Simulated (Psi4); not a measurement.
# HI (hydrogen iodide): B3LYP/def2-TZVPPD (core potential)

Aim: the vertical singlet–triplet gap of HI (hydrogen iodide) at B3LYP/def2-TZVPPD (core potential), from 2 runs. 

Program for the calculation: Psi4 1.11.

1 further run of the same task is left out (it didn't finish).

**Measured values to compare with.**

From NIST CCCBDB, for the gas: dipole moment 0.45 D.

How close the calculation comes is told below.

## Step 1: The structure to begin with

HI: 2 atoms, total charge 0, spin state singlet. As SMILES, `I`. The shape is that of a PBE0-D4/def2-TZVP optimisation.

Bond lengths: I1–H2 1.610 Å.

## Step 2: A single-point energy at B3LYP/def2-TZVPPD (core potential)

File hi.dat:

```
memory 1600 MB

molecule geom {
  I     -0.683900     0.245800    -0.346200
  H      0.683900    -0.245800     0.346200
  units angstrom
  symmetry c1
  no_reorient
  no_com
}

set {
  puream true
  e_convergence 1e-09
  d_convergence 1e-08
  scf_type pk
  dft_radial_points 99
  dft_spherical_points 590
}

e, wfn = energy("b3lyp/def2-TZVPPD", return_wfn=True)
oeprop(wfn, "DIPOLE", "LOWDIN_CHARGES", "MULLIKEN_CHARGES")
print_variables()
```

Launch:

```sh
$ psi4 -i hi.dat -o hi.out -n 1
```

hi.out:

```text
[...]
    !!!  WARNING: ECP capability is in beta. Please check occupations closely.  !!!
[...]
  Running in c1 symmetry.
[...]
  Nuclear repulsion =    8.217251164594733
[...]
  Multiplicity = 1
[...]
  Nalpha       = 13
  Nbeta        = 13
[...]
    Number of basis functions: 76
[...]
   @RKS iter   1:  -297.96586054810854   -1.87503e+00   1.29496e-02 DIIS/ADIIS
[...]
   @RKS iter  10:  -298.40609252882939   -3.06954e-12   3.37637e-09 DIIS
[...]
    Orbital Energies [Eh]
    ---------------------
    Doubly Occupied:
       1A     -6.857729     2A     -4.881975     3A     -4.870492
       4A     -4.870492     5A     -1.930720     6A     -1.926070
       7A     -1.926070     8A     -1.916290     9A     -1.916290
      10A     -0.719125    11A     -0.414075    12A     -0.283245
      13A     -0.283245
[...]
  @RKS Final Energy:  -298.40609252882939
   => Energetics <=
    Nuclear Repulsion Energy =              8.2172511645947335
    One-Electron Energy =                -534.7332628366169729
    Two-Electron Energy =                 246.4728493537951124
    DFT Exchange-Correlation Energy =     -18.3629302106022436
    Empirical Dispersion Energy =           0.0000000000000000
    VV10 Nonlocal Energy =                  0.0000000000000000
    Total Energy =                       -298.4060925288293902
[...]
 Multipole Moments:
 ------------------------------------------------------------------------------------
     Multipole            Electronic (a.u.)      Nuclear  (a.u.)        Total (a.u.)
 ------------------------------------------------------------------------------------
 L = 1.  Multiply by 2.5417464519 to convert [e a0] to [Debye]
 Dipole X            :         31.1540934          -31.0172087            0.1368847
 Dipole Y            :        -11.1970700           11.1478724           -0.0491976
 Dipole Z            :         15.7706495          -15.7013564            0.0692931
 Magnitude           :                                                    0.1611190
[...]
  Mulliken Charges: (a.u.)
   Center  Symbol    Alpha    Beta     Spin     Total
       1     I    12.50958 12.50958  0.00000 -0.01915
       2     H     0.49042  0.49042  0.00000  0.01915
   Total alpha = 13.00000, Total beta = 13.00000, Total charge = -0.00000
  Lowdin Charges: (a.u.)
   Center  Symbol    Alpha    Beta     Spin     Total
       1     I    12.27118 12.27118  0.00000  0.45764
       2     H     0.72882  0.72882  0.00000 -0.45764
  Total alpha = 13.00000, Total beta = 13.00000, Total charge = -0.00000
[...]
```

It took 3.6 s on 1 thread of Intel Xeon 6975P-C (Granite Rapids), shared host; peak memory 0.51 GiB.

## Step 3: The triplet: energy and gradient at UB3LYP/def2-TZVPPD (core potential)

File job.inp:

```
memory 1600 mb

molecule molecule1 {
  0 3
  I     -1.29238370     0.46449468    -0.65422318
  H      1.29238370    -0.46449468     0.65422318
  units au
  symmetry c1
  no_reorient
  no_com
}

set {
  basis                def2-TZVPPD
  reference            uks
  puream               true
  e_convergence        1e-09
  d_convergence        1e-08
  scf_type             pk
  dft_radial_points    99
  dft_spherical_points 590
  maxiter              100
}

gradient('b3lyp')
print_variables()
```

Launch:

```sh
$ psi4 -n 1 job.inp job.out
```

job.out:

```text
[...]
    !!!  WARNING: ECP capability is in beta. Please check occupations closely.  !!!
[...]
  Running in c1 symmetry.
[...]
  Nuclear repulsion =    8.217251165212909
[...]
  Multiplicity = 3
[...]
  Nalpha       = 14
  Nbeta        = 12
[...]
    Number of basis functions: 76
[...]
   @UKS iter   1:  -297.88256945039166   -1.79872e+00   1.15213e-02 ADIIS/DIIS
[...]
   @UKS iter  13:  -298.22262459470278   -1.59162e-12   2.50298e-09 DIIS
[...]
   @S^2 Observed:                2.003821685E+00
[...]
    Orbital Energies [Eh]
    ---------------------
    Alpha Occupied:
       1A     -6.912100     2A     -4.939691     3A     -4.926278
       4A     -4.919846     5A     -1.987879     6A     -1.984609
       7A     -1.979460     8A     -1.968921     9A     -1.968339
      10A     -0.775140    11A     -0.438606    12A     -0.365986
      13A     -0.325686    14A     -0.114057
    Alpha Virtual:
      15A      0.004789    16A      0.012191    17A      0.018599
      18A      0.021712    19A      0.057267    20A      0.066304
      21A      0.066608    22A      0.067399    23A      0.136308
      24A      0.162763    25A      0.205981    26A      0.215949
[...]
  @UKS Final Energy:  -298.22262459470278
   => Energetics <=
    Nuclear Repulsion Energy =              8.2172511652129092
    One-Electron Energy =                -533.3864634505303002
    Two-Electron Energy =                 245.3093829416605729
    DFT Exchange-Correlation Energy =     -18.3627952510459735
    Empirical Dispersion Energy =           0.0000000000000000
    VV10 Nonlocal Energy =                  0.0000000000000000
    Total Energy =                       -298.2226245947027223
[...]
 Multipole Moments:
 ------------------------------------------------------------------------------------
     Multipole            Electronic (a.u.)      Nuclear  (a.u.)        Total (a.u.)
 ------------------------------------------------------------------------------------
 L = 1.  Multiply by 2.5417464519 to convert [e a0] to [Debye]
 Dipole X            :         30.8255940          -31.0172088           -0.1916148
 Dipole Y            :        -11.0790042           11.1478723            0.0688681
 Dipole Z            :         15.6043582          -15.7013563           -0.0969981
 Magnitude           :                                                    0.2255386
[...]
  -Total Gradient:
     Atom            X                  Y                   Z
    ------   -----------------  -----------------  -----------------
       1        0.092587450779    -0.033276790205     0.046869097837
       2       -0.092589261484     0.033277440989    -0.046870014443
[...]
```

Wall time 7.8 s (1 thread of Intel Xeon 6975P-C (Granite Rapids), shared host); peak memory 0.5 GiB.

## Step 4: Summary of results

At B3LYP/def2-TZVPPD (core potential):

| quantity | value |
| --- | --- |
| singlet: total energy | -298.40609 Eh |
| singlet: dipole moment | 0.41 D |
| singlet: HOMO energy | -7.71 eV |
| singlet: LUMO energy | -1.23 eV |
| singlet: HOMO–LUMO gap | 6.48 eV |
| triplet: total energy | -298.22262 Eh |
| triplet: dipole moment | 0.57 D |
| triplet: HOMO energy (highest over α and β) | -3.10 eV |
| triplet: ⟨S²⟩ | 2.004 |
| triplet: largest force on an atom | 5.604 eV/Å |
| vertical energy of the triplet above the singlet | 4.992 eV |

In words: At this shape the triplet lies 4.99 eV (482 kJ/mol) above the singlet. At B3LYP/def2-TZVPPD: The measured dipole moment is 0.45 D (NIST CCCBDB); the computed value is 0.04 D (9 %) too low.
